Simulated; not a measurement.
# RuP (Pnma): electronic structure

What is the electronic structure of RuP (Pnma) at the cell found before?

Method: DFT PBE, scalar-relativistic, plane waves, PAW.

**The experiment to reproduce.**

From “Construction of A-B hetero-layer intermetallic crystals: case studies of the 1144-phase TM-phosphides AB(TM)4P4 (TM=Fe, Ru, Co, Ni”, 2021, arxiv:2103.15344, for a powder of RuP at 300 K: lattice constant a 5.524 ± 0.001 Å; lattice constant c 6.128 ± 0.001 Å.

The runs below are set against these values where they give the same quantity.

### Step 1. The system as given

It takes space group Pnma (No. 62, orthorhombic). The conventional cell has a = 5.552 Å, b = 3.164 Å, c = 6.193 Å, α = 90.00°, β = 90.00°, γ = 90.00°. P (site symmetry m) is surrounded by 6 Ru at 2.35 to 2.53 Å. Ru (site symmetry m) is surrounded by 6 P at 2.35 to 2.53 Å.

As a file:

```xyz
8
Lattice="5.5523 0.0000 0.0000 0.0000 3.1640 0.0000 0.0000 0.0000 6.1929" Properties=species:S:1:pos:R:3 pbc="T T T"
P     3.8348    0.7910    0.3997
P     1.7175    2.3730    5.7932
P     1.0587    0.7910    2.6968
P     4.4936    2.3730    3.4962
Ru    2.7264    0.7910    4.3741
Ru    2.8259    2.3730    1.8189
Ru    5.5026    0.7910    4.9153
Ru    0.0497    2.3730    1.2776
```

The moments start at Ru 0.14, -0.14 μB.

### Step 2. A single point with the electronic structure

input.yaml

```yaml
crystal:
  lattice:
    - [5.5523007096, 0.0, 0.0]
    - [0.0, 3.1640464039, 0.0]
    - [0.0, 0.0, 6.1929460446]
  atoms:
    - { symbol: P, position: [0.6906700713, 0.25, 0.0645410002] }
    - { symbol: P, position: [0.3093299337, 0.75, 0.9354589377] }
    - { symbol: P, position: [0.1906700713, 0.25, 0.4354589998] }
    - { symbol: P, position: [0.8093299337, 0.75, 0.5645410623] }
    - { symbol: Ru, position: [0.4910426138, 0.25, 0.706299335], spin: 0.14 }
    - { symbol: Ru, position: [0.5089573812, 0.75, 0.293700708], spin: -0.14 }
    - { symbol: Ru, position: [0.9910426138, 0.25, 0.793700665], spin: 0.14 }
    - { symbol: Ru, position: [0.0089573812, 0.75, 0.206299292], spin: -0.14 }
basis:
  ecutwfc: 420
  ecutrho_ratio: 4
kpoints:
  mp_grid: { grid: [6, 10, 6] }
  band_path:
    path:
      - [[0.0, 0.0, 0.0], [0.5, 0.0, 0.0], [0.5, 0.5, 0.0], [0.0, 0.5, 0.0], [0.0, 0.0, 0.0], [0.0, 0.0, 0.5], [0.5, 0.0, 0.5], [0.5, 0.5, 0.5], [0.0, 0.5, 0.5], [0.0, 0.0, 0.5]]
      - [[0.5, 0.0, 0.0], [0.5, 0.0, 0.5]]
      - [[0.0, 0.5, 0.0], [0.0, 0.5, 0.5]]
      - [[0.5, 0.5, 0.0], [0.5, 0.5, 0.5]]
    npoints: 14
hamiltonian:
  xc: pbe
scf:
  occupations: { method: gaussian, width: 0.05 }
  lower_state_search: "off"
  n_extra_bands: 28
output:
  forces: true
  stress: true
  eigenvalues: true
  populations: true
  dos: { projected: true, de: 0.02, nscf_kmesh: { grid: [9, 15, 9] } }
  bader: true
magnetization:
  spin_polarized: true
checkpoint:
  read: start.run
  write: ck
  compress: false
  write_wavefunctions: false
  write_every: 100000
```

It reads its starting density from start.run, saved by an earlier run on this cell.

On the command line:

```bash
$ dft run input.yaml --threads 4 --pin off --max-ram 10240MiB --backend cpu --events-out ev --progress --plain --runs-dir out
```

What it wrote:

```text
Warning: checkpoint.read: spin seed differs: saved aa054e0b2ac1…, current adc5f952f4e3…; the loaded state replaces the seed-built initial guess (but the starting_ns of a DFT+U solve that opens without the state's occupation matrices), so the run may converge into the producing seed's basin, or, where the symmetry group that follows from this deck's starting moments and starting_ns does not hold the saved magnetisation, lose that magnetisation at its first build. Where atoms have moved since the state was saved, this difference can also decide whether moments are moved with them. A self-consistent run of this deck without the state starts from its starting moments and, under a DFT+U term, its starting_ns
Warning: RAYON_NUM_THREADS=4 ignored (pool sized by the plan → 4); use --threads N
scf.n_extra_bands = 28 over 42 filled bands (N_el = 84.0): the run solves 70 bands
Engine: dft, aarch64-unknown-linux-gnu
Pseudopotentials: kind: paw
Pseudopotential: P, paw, valence charge 5, recommended cutoff 420 eV (normal), P.paw
Pseudopotential: Ru, paw, valence charge 16, recommended cutoff 420 eV (normal), Ru.paw
Functional definition: PBE
  parameter kappa = 0.804
  parameter beta = 0.06672455060314922
  exchange = pbe_x(kappa = kappa, mu = beta*pi^2/3)
  correlation = pbe_c(beta = beta)
Crystal: 8 atoms, lattice volume = 108.796 Å³
Basis set: ecut = 420 eV, 2133 PW (Γ), exchange–correlation on 80×48×90 points (8 copies of the dense FFT grid, shifted against one another)
Bands: 70, of which v1, the nominal top of the filled ones, is band 42 counted from 1 (41 counted from 0)
Symmetry: 4 space group operations
Space group: Pmc21 (ITA 26), of the structure as read, at distance tolerance 4.8e-5 Å
Magnetic group: BNS 62.443 (UNI 541), of the structure as read, at distance tolerance 4.8e-5 Å
k-points: 96 of 360 (time reversal used)
Non-local potential: P, projectors of the file, l = 0: 2, l = 1: 2, l = 2: 2
Non-local potential: Ru, projectors of the file, l = 0: 3, l = 1: 2, l = 2: 2, l = 3: 1
PAW form: soft (Blöchl's): semilocal exchange-correlation on the pseudo side does not see the compensation charge
PAW one-centre angular grid: P, 110 points (default); XC on 64 Gauss nodes
PAW one-centre angular grid: Ru, 590 points (default); XC on 64 Gauss nodes
Initial density: read from a saved state, or passed on in memory by an earlier SCF of this step, an earlier step, the calling program or the single point that the run made first
Stability of the state it starts from, as read at its close in the collinear treatment: not read negative (Ritz values of 1 − χ₀K, real part plus size of imaginary part, from 1.1 to 1.3, by its mixing steps under the symmetry group of the SCF that read it); its run was given moments
Starting moments: Σ|m| = 0.56 μB on 4 of 8 sites; this step starts from the density that it was given
Initial wavefunctions: pseudopotential atomic-orbital guess
Functional: x = pbe(κ = 0.804, μ = 0.2195149727645171), c = pbe(β = 0.06672455060314922)
iter 1 solved again at ethr=6.56e-8 eV; its pass at ethr=3.10e-3 eV (dr2=5.51e-5 eV) is discarded
SCF iter   1: F=—  HF=-26542.061722 eV  |F-HF|=—  |Δ(HF+E_count)|=         —  Δρ=1.51e-7 (↑1.42e-7 ↓1.51e-7)  dr2=7.90e-11  dr2_m=5.23e-13  M=0.000 μB ∫|m|=0.603 μB  β_m=0.30  ethr=6.56e-8  ⟨swp⟩=3.9  Hψ=99864  notcnv=0
eigensolver tolerance schedule: the retry pair's looser diagonalisation over-reported the residual by 697462.98 of it (diagonalisation noise at an unbounded share of the residual, at the tolerance the schedule requests for it); recorded, not acted on — ethr = c·dr2/N_el stays at c = 1.0e-1
preconditioner: auto → Kerker (q_TF=auto, 2.613 Å⁻¹)  [metal: Δε(μ)=0.012 eV  Ē_g=12.128 eV  σ=0.050 eV  W_gap=0.13  n_scr=38 (ndim 8)  ℏωp=25.7 eV  f_vac=0.000  D(μ)=4.06/eV (n_scr^D=38)]
spin=Collinear: Kerker preconditioning applied to the charge; magnetization (m = ρ↑ − ρ↓) channel mixes plain (no charge-response kernel on spin).
SCF iter   2: F=-26542.061721 eV  HF=-26542.061721 eV  |F-HF|=3.27e-11  |Δ(HF+E_count)|=   9.60e-7  Δρ=7.82e-8 (↑7.75e-8 ↓7.82e-8)  dr2=3.05e-11  dr2_m=2.21e-13  M=0.000 μB ∫|m|=0.603 μB  ethr=1.00e-12  ⟨swp⟩=7.6  Hψ=50235  notcnv=0
SCF 1 converged in 2 iterations: F = -26542.061721 eV  dr2 = 3.05e-11
NSCF: frozen V_eff on 172 k-points
NSCF: frozen V_eff on 200 k-points
SCF converged after 2 iterations
Magnetization: 0.0000 μB (42.0000 up, 42.0000 down)
Absolute magnetization: 0.6031 μB (∫|ρ↑−ρ↓|, with the PAW one-centre terms)
Spin contamination: 0.1775 ħ² per cell (⟨S²⟩ above its minimum at these occupations)
Per-site moments (μB) at R_I (Å): [(-0.003099597034773888, 0.9704519960489674), (0.003099603452728188, 0.9704518242662585), (-0.0030995970347738283, 0.9704519960489674), (0.003099603452728252, 0.970451824266259), (0.1228046333965838, 0.9704518242662585), (-0.12280399152521913, 0.9704519960489674), (0.12280463339658393, 0.970451824266259), (-0.12280399152521916, 0.9704519960489674)]
Free energy (F): -26542.061721 eV
Harris-Foulkes:  -26542.061721 eV  (|F-HF|=3.27e-11)
Internal energy: -26542.056645 eV  (E = F + TS)
E sigma→0 (E₀):  -26542.059183 eV
Entropy (-TS):   -0.005076 eV (-0.634 meV/atom)
Fermi energy:    17.863006 eV
--- Per-component energies (eV) ---
  E_band       = -368.945603
  E_kinetic    = 2361.449240
  E_local      = -6969.777864  (includes V_loc(G=0)·N_el)
  E_nonlocal   = 1508.454155
  E_hartree    = 2431.446618
  E_xc         = -1016.253609
  E_vxc        = -1211.201568  (∫ρ·V_xc dr)
  E_paw        = -16123.089015  (= ΣΔE_a)
  E_vpaw       = -920.762611  (= ΣTr[D̂ρ^β])
  E_aug_tail   = -0.000691  (compensation charges beyond the density's cutoff)
  E_ewald      = -8734.285480
  E_smearing   = -0.005076  (= −TS)
  E_closure    = 0.000000  (closes the sum)
  Σ components = -26542.061721   (vs F -26542.061721, Δ=0.00e0)
--- Forces (eV/Å), atoms counted from 1 ---
  atom   1  P     -0.00348830     0.00000000    -0.00223551
  atom   2  P      0.00348692     0.00000000     0.00224246
  atom   3  P     -0.00348830     0.00000000     0.00223551
  atom   4  P      0.00348692     0.00000000    -0.00224246
  atom   5  Ru    -0.00116692    -0.00000000     0.00136120
  atom   6  Ru     0.00116840     0.00000000    -0.00136229
  atom   7  Ru    -0.00116692    -0.00000000    -0.00136120
  atom   8  Ru     0.00116840     0.00000000     0.00136229
  max |Σ_I F_I| component: 1.91e-7 eV/Å
--- Stress (GPa, compression-positive) ---
       -0.013693       0.000000       0.000000
        0.000000       0.000322       0.000000
        0.000000       0.000000       0.011992
  P = ⅓ Tr σ = -0.0005 GPa (-0.005 kbar)
--- Band table (eV; the first three rows and the last of 192) ---
  k-point 0 ↑: bands = ["-55.0446", "-55.0122", "-54.9412", "-54.9086", "-25.3327", "-25.2504", "-25.1298", "-25.1096", "-25.0430", "-25.0063", "-24.9792", "-24.9673", "-24.9402", "-24.8944", "-24.8735", "-24.8366", "3.4274", "5.3560", "6.3083", "7.1472", "10.1362", "10.4867", "11.9814", "12.2949", "12.7354", "12.9493", "12.9663", "13.1990", "13.3771", "14.0632", "14.6236", "14.9663", "15.0065", "15.2787", "15.3351", "15.3379", "15.8780", "16.3350", "16.6899", "16.8508", "17.1703", "17.3552", "17.3967", "18.5485", "19.2430", "19.9206", "20.0740", "20.2810", "20.3568", "21.7240", "22.7934", "23.0586", "23.4369", "23.8599", "24.6135", "25.4012", "25.5319", "26.6020", "26.7525", "26.7759", "27.1291", "27.9637", "28.5094", "28.6428", "28.8811", "29.5015", "30.1628", "30.9863", "31.4394", "31.7908"]
  k-point 1 ↑: bands = ["-55.0446", "-55.0123", "-54.9411", "-54.9087", "-25.3323", "-25.2507", "-25.1271", "-25.1089", "-25.0428", "-25.0064", "-24.9802", "-24.9669", "-24.9429", "-24.8946", "-24.8734", "-24.8367", "3.5241", "5.1592", "6.3969", "7.0964", "9.9856", "10.9928", "11.7581", "12.2129", "12.7874", "12.8986", "13.0308", "13.2976", "13.3958", "13.9703", "14.5205", "14.7069", "15.1626", "15.2435", "15.3357", "15.5672", "15.9071", "16.0735", "16.1904", "16.9172", "17.1451", "17.3706", "17.8998", "18.5372", "19.4571", "19.8500", "20.0958", "20.2972", "20.5799", "21.7812", "22.3718", "23.2592", "23.2842", "24.1370", "24.8869", "25.3155", "26.0338", "26.1218", "26.4855", "26.7160", "26.9992", "27.8849", "28.6821", "28.7771", "29.2821", "29.3373", "29.9152", "30.3447", "31.4262", "31.9459"]
  k-point 2 ↑: bands = ["-55.0445", "-55.0124", "-54.9410", "-54.9087", "-25.3315", "-25.2514", "-25.1206", "-25.1082", "-25.0425", "-25.0066", "-24.9831", "-24.9642", "-24.9499", "-24.8951", "-24.8733", "-24.8370", "3.8023", "4.7175", "6.5758", "6.9599", "10.0981", "11.1572", "11.8415", "12.2153", "12.5899", "13.1247", "13.1949", "13.3674", "13.4206", "13.7935", "14.0605", "14.8202", "14.9287", "15.0795", "15.4860", "15.6487", "15.8323", "15.9158", "15.9430", "16.7064", "17.0555", "17.3053", "18.7770", "18.8379", "19.6561", "19.7090", "20.0057", "20.1922", "21.2336", "21.9126", "21.9236", "22.8089", "23.8700", "24.6040", "24.7656", "25.0910", "25.9132", "26.2116", "26.4134", "26.9498", "27.0440", "27.8567", "27.9622", "28.9236", "29.0371", "29.2744", "30.0512", "30.9846", "31.0086", "31.2205"]
  k-point 95 ↓: bands = ["-55.0208", "-55.0208", "-54.9183", "-54.9183", "-25.1675", "-25.1675", "-25.1535", "-25.1535", "-25.0769", "-25.0769", "-25.0627", "-25.0627", "-24.9558", "-24.9558", "-24.9496", "-24.9496", "6.4913", "6.4913", "6.4973", "6.4973", "10.6716", "10.6716", "10.6795", "10.6795", "12.8425", "12.8425", "12.8493", "12.8493", "13.5187", "13.5187", "13.5291", "13.5291", "15.2643", "15.2643", "15.2766", "15.2766", "16.5221", "16.5221", "16.5572", "16.5572", "17.8025", "17.8025", "18.0365", "18.0365", "20.1343", "20.1343", "20.1406", "20.1406", "21.3587", "21.3587", "21.3600", "21.3600", "23.0448", "23.0448", "23.0614", "23.0614", "25.9074", "25.9074", "25.9125", "25.9125", "29.0901", "29.0901", "29.0906", "29.0906", "30.4322", "30.4322", "30.4413", "30.4413", "33.1486", "33.1486"]
--- Löwdin populations: 8 sites ---
  site symbol       q [e]    m [muB]
     0      P      4.8355    -0.0045
     1      P      4.8355     0.0045
     2      P      4.8355    -0.0045
     3      P      4.8355     0.0045
     4     Ru     15.9657     0.1380
     5     Ru     15.9657    -0.1380
     6     Ru     15.9657     0.1380
     7     Ru     15.9657    -0.1380
  spilling = 0.009462 (of n_electrons = 84.000000)
--- Bader charges: 8 sites ---
  site symbol  charge [e]  shift [e]    m [muB]
     0      P     -0.1378     0.0028    -0.0036
     1      P     -0.1378     0.0028     0.0036
     2      P     -0.1378     0.0028    -0.0036
     3      P     -0.1378     0.0028     0.0036
     4     Ru      0.1378     0.0028     0.1401
     5     Ru      0.1378     0.0028    -0.1401
     6     Ru      0.1378     0.0028     0.1401
     7     Ru      0.1378     0.0028    -0.1401
  estimated error of the sums over rays = 5.9e-4 e
```

Wall time 3.1 min (4 threads of Arm Neoverse V2, shared host); peak memory 1.9 GiB.

Read off: volume 13.600 Å³/atom, pressure 0.00 GPa, a metal on this mesh, moments in the atoms' spheres Ru 0.12, -0.12 μB.

From the band file, the three levels under and over the Fermi level at the path's corners (eV, zero at the Fermi level):

| point | filled | empty |
| --- | --- | --- |
| Γ ↑ | -0.69 -0.51 -0.47 | 0.69 1.38 2.06 |
| X ↑ | -1.13 -0.92 -0.92 | 0.46 0.46 2.04 |
| S ↑ | -0.74 -0.01 -0.01 | 0.23 0.23 1.57 |
| Y ↑ | -1.16 -1.12 -0.08 | 0.16 0.16 0.41 |
| Z ↑ | -1.55 -0.69 -0.64 | 1.40 1.45 1.81 |
| U ↑ | -1.49 -0.64 -0.64 | 1.18 1.18 1.48 |
| R ↑ | -1.31 -0.06 -0.06 | 0.17 0.17 2.27 |
| T ↑ | -1.20 -1.18 -0.08 | 0.02 0.15 0.26 |
| Γ ↓ | -0.69 -0.51 -0.47 | 0.69 1.38 2.06 |
| X ↓ | -1.13 -0.92 -0.92 | 0.46 0.46 2.04 |
| S ↓ | -0.74 -0.01 -0.01 | 0.23 0.23 1.57 |
| Y ↓ | -1.16 -1.12 -0.08 | 0.16 0.16 0.41 |
| Z ↓ | -1.55 -0.69 -0.64 | 1.40 1.45 1.81 |
| U ↓ | -1.49 -0.64 -0.64 | 1.18 1.18 1.48 |
| R ↓ | -1.31 -0.06 -0.06 | 0.17 0.17 2.27 |
| T ↓ | -1.20 -1.18 -0.08 | 0.02 0.15 0.26 |

Bands that cross the Fermi level on the path (counted from 0), with the number of crossings: 40 ↑: 2, 41 ↑: 6, 42 ↑: 3, 40 ↓: 2, 41 ↓: 6, 42 ↓: 3.

The density of states, summed over windows 1 eV wide (Fermi level at zero):

| from | to | up | down | Ru 4d | P 3p |
| --- | --- | --- | --- | --- | --- |
| -7 | -6 | 2.36 | 2.36 | 1.67 | 2.57 |
| -6 | -5 | 2.66 | 2.66 | 2.65 | 2.34 |
| -5 | -4 | 3.79 | 3.79 | 4.51 | 2.63 |
| -4 | -3 | 3.34 | 3.34 | 4.20 | 2.08 |
| -3 | -2 | 3.23 | 3.23 | 5.24 | 0.90 |
| -2 | -1 | 3.40 | 3.40 | 5.97 | 0.48 |
| -1 | 0 | 2.19 | 2.19 | 3.68 | 0.48 |
| 0 | 1 | 1.63 | 1.63 | 2.25 | 0.69 |
| 1 | 2 | 2.30 | 2.30 | 2.49 | 1.44 |
| 2 | 3 | 2.28 | 2.28 | 1.84 | 1.97 |
| 3 | 4 | 2.23 | 2.23 | 1.48 | 2.19 |
| 4 | 5 | 1.68 | 1.68 | 0.98 | 1.71 |
| 5 | 6 | 0.82 | 0.82 | 0.11 | 0.23 |

Spin moments on the atoms, as numbers (put along z; the direction is arbitrary without spin–orbit coupling):

| atom | x (μB) | y (μB) | z (μB) |
| --- | --- | --- | --- |
| P1 | 0.00 | 0.00 | 0.00 |
| P2 | 0.00 | 0.00 | 0.00 |
| P3 | 0.00 | 0.00 | 0.00 |
| P4 | 0.00 | 0.00 | 0.00 |
| Ru5 | 0.00 | 0.00 | 0.12 |
| Ru6 | 0.00 | 0.00 | -0.12 |
| Ru7 | 0.00 | 0.00 | 0.12 |
| Ru8 | 0.00 | 0.00 | -0.12 |

### Step 3. Results

```
                 quantity                    value
                 pressure                 0.00 GPa
                      gap             none (metal)
states at the Fermi level  about 4 per eV per cell
  spin moments in spheres        Ru 0.12, -0.12 μB
            Bader charges      P -0.14; Ru +0.14 e
```

**Reading.** There is no gap at this level of theory; the largest share of the states at the Fermi level is Ru 4d (83 % of the projected weight). The Bader partition leaves Ru most positive, at +0.14 e. Against the measured lattice constant a of RuP, 5.524 Å (300 K; powder; “Construction of A-B hetero-layer intermetallic crystals: case studies of the 1144-phase TM-phosphides AB(TM)4P4 (TM=Fe, Ru, Co, Ni”, 2021, arxiv:2103.15344), the calculated 5.552 Å is off by +0.5 %. The calculation is for 0 K without zero-point motion. A measured lattice constant c of RuP is 6.128 Å (300 K; powder; “Construction of A-B hetero-layer intermetallic crystals: case studies of the 1144-phase TM-phosphides AB(TM)4P4 (TM=Fe, Ru, Co, Ni”, 2021, arxiv:2103.15344); the calculated 6.193 Å misses it by +1.1 %.
